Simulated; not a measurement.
# AsH₂S (doublet): from a generated start to a stationary point

Aim: relax a generated start of AsH₂S (doublet) and see which bonds hold.

Computed with an electronic-structure code, Gaussian basis. Level: UKS PBE0/def2-TZVP.

## (1) The system as given

4 atoms, charge 0, spin multiplicity 2.

Atoms are counted from 1 here; the program's logs count them from 0.

Bond lengths: S1–As2 2.190 Å, S1–H3 1.331 Å, As2–H4 1.503 Å. Angles: As2–S1–H3 95.6°, S1–As2–H4 91.0°.

Geometry (Å):

```xyz
4

S    -1.47232   -0.39607   -0.00343
As    0.64202    0.17517    0.00149
H    -1.94358    0.84835   -0.00404
H     1.05962   -1.26886    0.00191
```

The start was built by rule and, where that kept it together, relaxed with GFN2-xTB. Sticks and bond lists go by distance. No spin-orbit coupling is included. 

## (2) Relaxation

Input file in.yaml:

```yaml
crystal:
  periodic: [false, false, false]
  atoms:
    - {symbol: S, position_ang: [-1.472321, -0.396068, -0.003425]}
    - {symbol: As, position_ang: [0.642017, 0.175167, 0.001494]}
    - {symbol: H, position_ang: [-1.943576, 0.848346, -0.004035]}
    - {symbol: H, position_ang: [1.059623, -1.268864, 0.001914]}
basis:
  gaussian: {orbitals: def2-TZVP}
magnetization: {spin_polarized: true, initial_magnetization: 1}
hamiltonian: {xc: pbe0}
relax: {f_tol: 0.004, max_steps: 80}
```

Started as:

```console
$ dft run in.yaml --threads 1 --pin off --events-out ev --progress --plain --max-ram 2176MiB
```

Standard output, shortened:

```text
Functional definition: PBE0
  name "PBE0"
  cite "Adamo & Barone, J. Chem. Phys. 110, 6158 (1999) doi:10.1063/1.478522"
  cite "Perdew, Burke & Ernzerhof, Phys. Rev. Lett. 77, 3865 (1996) doi:10.1103/PhysRevLett.77.3865"
  parent pbe
[...]
782 factors; their error is unknown
[...]
mean field -71698.26671563 eV, -2634.8627029688 hartree, gradient 3.9e-5 eV, S^2 0.754927; 0 other end points of the search recorded, 0 dependent functions left out
[...]
reference -71698.26673688 eV, -2634.8627037495 hartree; 26, 25 occupied and 71, 72 virtual orbitals, 782 factors
relax step   1: F+E_penalty+E_count = -71698.26671563 eV  Δ(F+E_penalty+E_count) = +0.000e0 eV  max|allowed force component| = 5.652e-1 eV/Å  Δτ_max = 0.0000 Å  (31 SCF iters, accepted)
[...]
relax step   5: F+E_penalty+E_count = -71698.27791408 eV  Δ(F+E_penalty+E_count) = -2.277e-4 eV  max|allowed force component| = 4.643e-3 eV/Å  Δτ_max = 0.0030 Å  (35 SCF iters, accepted)
[...]
relax step   6: F+E_penalty+E_count = -71698.27791534 eV  Δ(F+E_penalty+E_count) = -1.259e-6 eV  max|allowed force component| = 4.301e-4 eV/Å  Δτ_max = 0.0004 Å  (34 SCF iters, accepted)
782 factors; their error is unknown
[...]
mean field -71698.27791534 eV, -2634.8631145505 hartree, gradient 1.5e-5 eV, S^2 0.754940; 1 other end points of the search recorded, 0 dependent functions left out
[...]
reference -71698.27793667 eV, -2634.8631153342 hartree; 26, 25 occupied and 71, 72 virtual orbitals, 782 factors
Total energy: -71698.27793667 eV, -2634.8631153342 hartree
Atom 0 at    -1.480595    -0.405516    -0.003447 Å, force    -0.000366     0.000365    -0.000001 eV/Å
Atom 1 at     0.648886     0.189322     0.001514 Å, force     0.000316     0.000045     0.000001 eV/Å
Atom 2 at    -1.946720     0.854389    -0.004040 Å, force     0.000096    -0.000430     0.000000 eV/Å
Atom 3 at     1.064172    -1.279614     0.001920 Å, force    -0.000046     0.000020    -0.000000 eV/Å
Dipole moment:     0.029867     0.128151     0.000112 e Å
```

Run time: 21 s. Hardware: 1 thread of Intel Xeon Platinum 8488C, shared host; peak memory 0.26 GiB.

Step by step:

```tsv
step	energy from step 1 (eV)	largest force component (eV/Å)
1	0.0000	0.5652
2	-0.0069	0.1558
3	-0.0108	0.0461
4	-0.0110	0.0771
5	-0.0112	0.0046
6	-0.0112	0.0004
```

Bond lengths before and after, largest changes first:

```tsv
bond	before (Å)	after (Å)	change (Å)
As2–H4	1.503	1.527	+0.023
S1–As2	2.190	2.211	+0.021
S1–H3	1.331	1.343	+0.013
```

Mulliken charges at the end point, from the report:

```tsv
atom	value (e)
S1	-0.27
As2	0.02
H3	0.18
H4	0.07
```

At the end: Bond lengths: S1–As2 2.211 Å, S1–H3 1.343 Å, As2–H4 1.527 Å. Angles: As2–S1–H3 94.7°, S1–As2–H4 90.2°.

## (3) Summary of results

| quantity | value |
| --- | --- |
| steps | 6 |
| energy gained | 0.011 eV |
| shift from the start (rms) | 0.012 Å |
| total energy | -71698.2779 eV |
| dipole moment | 0.63 D |
| ⟨S²⟩ | 0.755 |

In words: The bonds of the start are those of the end. As2–H4 went from 1.503 to 1.527 Å. No vibrations were run, so this is a stationary point, not a proven minimum, and this spin need not be the ground state's.
